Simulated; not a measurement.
Program: an electronic-structure code.

Input:

```yaml
crystal:
  lattice:
    - [-4.805027, -2.774184, 4.372084]
    - [4.805027, -2.774184, 4.372084]
    - [0.0, 5.548368, 4.372084]
  atoms:
    - { symbol: Al, position: [0.15202616, 0.1445195, 0.14749645] }
    - { symbol: Al, position: [0.3543104, 0.34877408, 0.34988979] }
    - { symbol: Al, position: [0.65797678, 0.63210957, 0.63497133] }
    - { symbol: Al, position: [0.87029124, 0.84733497, 0.85694242] }
    - { symbol: O, position: [0.41429145, 0.6059196, 0.74931843] }
    - { symbol: O, position: [0.40992207, 0.24899233, 0.59637427] }
    - { symbol: O, position: [0.59067652, 0.75066084, 0.40039034] }
    - { symbol: O, position: [0.76257515, 0.40119837, 0.58851386] }
    - { symbol: O, position: [0.24774272, 0.59441638, 0.40363549] }
    - { symbol: O, position: [0.59674725, 0.4018491, 0.24618007] }
    - { symbol: Al, position: [0.64465252, 0.64837723, 0.14694391] }
    - { symbol: Al, position: [0.84973059, 0.85463915, 0.35805177] }
    - { symbol: Al, position: [0.1492251, 0.1480333, 0.64658817] }
    - { symbol: Al, position: [0.35418017, 0.35631333, 0.85044847] }
    - { symbol: O, position: [0.90093589, 0.10037418, 0.75351928] }
    - { symbol: "N", position: [0.87988151, 0.76575609, 0.6085942] }
    - { symbol: O, position: [0.0993318, 0.24836382, 0.40236939] }
    - { symbol: O, position: [0.25580739, 0.90246577, 0.60291717] }
    - { symbol: O, position: [0.74643657, 0.09972378, 0.39846829] }
    - { symbol: O, position: [0.09583459, 0.90186705, 0.25030064] }
    - { symbol: Al, position: [0.66209697, 0.17480308, 0.63499763] }
    - { symbol: Al, position: [0.85908734, 0.35493097, 0.85817761] }
    - { symbol: Al, position: [0.14565388, 0.64142016, 0.15817296] }
    - { symbol: Al, position: [0.35034428, 0.85218944, 0.35258183] }
    - { symbol: O, position: [0.90025582, 0.59816405, 0.24941514] }
    - { symbol: O, position: [0.90611442, 0.24795498, 0.09639257] }
    - { symbol: O, position: [0.0967059, 0.73566503, 0.91202512] }
    - { symbol: O, position: [0.25151877, 0.40053346, 0.09578711] }
    - { symbol: O, position: [0.74359781, 0.59415757, 0.90637794] }
    - { symbol: O, position: [0.10265553, 0.40194244, 0.74956196] }
    - { symbol: Al, position: [0.12868729, 0.64740296, 0.63781996] }
    - { symbol: Al, position: [0.32157096, 0.8378186, 0.86197175] }
    - { symbol: Al, position: [0.64544698, 0.14628457, 0.14399043] }
    - { symbol: Al, position: [0.8576564, 0.35205861, 0.34007924] }
    - { symbol: O, position: [0.40284944, 0.0952439, 0.24887683] }
    - { symbol: O, position: [0.40093803, 0.75021082, 0.09536459] }
    - { symbol: O, position: [0.59693352, 0.24195679, 0.89441094] }
    - { symbol: O, position: [0.74337451, 0.90373974, 0.08467813] }
    - { symbol: O, position: [0.25218131, 0.09011488, 0.9009101] }
total_charge: 1
basis:
  ecutwfc: 420.0
kpoints:
  mp_grid: { grid: [2, 2, 2] }
hamiltonian:
  xc: pbe
  dispersion: d3bj
  pseudopotentials: { kind: paw, paw: { folder: soft_1 } }
scf:
  occupations: { method: gaussian, width: 0.05 }
  lower_state_search: "off"
  max_iter: 73
neb:
  images: 3
  f_tol: 0.05
  max_iterations: 8
  order_check: false
  spring: -5.0
  optimiser: fire
  final_atoms:
    - { symbol: Al, position: [0.14562558, 0.1492164, 0.1504732] }
    - { symbol: Al, position: [0.34792414, 0.35156974, 0.35476327] }
    - { symbol: Al, position: [0.629644, 0.6421731, 0.65193714] }
    - { symbol: Al, position: [0.84194548, 0.86408399, 0.86714626] }
    - { symbol: O, position: [0.40319673, 0.58705165, 0.76357929] }
    - { symbol: O, position: [0.40406739, 0.24874321, 0.59741963] }
    - { symbol: O, position: [0.59898603, 0.74552782, 0.39882519] }
    - { symbol: O, position: [0.75653057, 0.41442557, 0.59552681] }
    - { symbol: O, position: [0.24778155, 0.59816186, 0.40914355] }
    - { symbol: O, position: [0.59382116, 0.40265047, 0.25133883] }
    - { symbol: Al, position: [0.64084702, 0.64086833, 0.14438815] }
    - { symbol: Al, position: [0.8378606, 0.86408002, 0.32446136] }
    - { symbol: Al, position: [0.14956218, 0.14649285, 0.64707796] }
    - { symbol: Al, position: [0.35428053, 0.34091492, 0.85782688] }
    - { symbol: O, position: [0.90925174, 0.09865568, 0.74860619] }
    - { symbol: "N", position: [0.62001707, 0.89048811, 0.73334155] }
    - { symbol: O, position: [0.09710132, 0.2502059, 0.40401391] }
    - { symbol: O, position: [0.24412248, 0.89616128, 0.59682243] }
    - { symbol: O, position: [0.75350774, 0.10057125, 0.3995636] }
    - { symbol: O, position: [0.09004856, 0.90272557, 0.2503079] }
    - { symbol: Al, position: [0.65013382, 0.14083689, 0.64465189] }
    - { symbol: Al, position: [0.85525401, 0.35210962, 0.85086219] }
    - { symbol: Al, position: [0.14578883, 0.64859596, 0.14302325] }
    - { symbol: Al, position: [0.35070784, 0.85250513, 0.35121945] }
    - { symbol: O, position: [0.90303825, 0.60463059, 0.25733092] }
    - { symbol: O, position: [0.90318048, 0.25288229, 0.09740926] }
    - { symbol: O, position: [0.08566752, 0.74977515, 0.893325] }
    - { symbol: O, position: [0.24843421, 0.40328419, 0.09872116] }
    - { symbol: O, position: [0.75635676, 0.59267309, 0.90515924] }
    - { symbol: O, position: [0.09896767, 0.40370856, 0.74902767] }
    - { symbol: Al, position: [0.17832836, 0.63710026, 0.66142697] }
    - { symbol: Al, position: [0.37109959, 0.86124631, 0.85189176] }
    - { symbol: Al, position: [0.64228008, 0.15896684, 0.14720134] }
    - { symbol: Al, position: [0.8544949, 0.35506427, 0.35299597] }
    - { symbol: O, position: [0.4006207, 0.09670221, 0.25091011] }
    - { symbol: O, position: [0.39727382, 0.7495221, 0.09731335] }
    - { symbol: O, position: [0.59964757, 0.24963372, 0.90111724] }
    - { symbol: O, position: [0.73735782, 0.91053574, 0.09806342] }
    - { symbol: O, position: [0.25217491, 0.09546114, 0.90486122] }
```

Run as:

```bash
$ dft run input.yaml --threads 2 --pin off --max-ram 5120MiB --backend cpu --events-out ev --progress --plain --runs-dir out
```

Task: What does the program answer?

Result: The program refused the input.

```
Error: invalid value for `neb.spring`: must be finite and > 0; got -5 eV/Å²
```

Timing: the PBE-D3(BJ) path search behind this (39 atoms in its input) lasted 0.03 s of wall time on 2 threads of Intel Xeon Platinum 8488C (Sapphire Rapids). The host was shared with other jobs. The program was a development build.
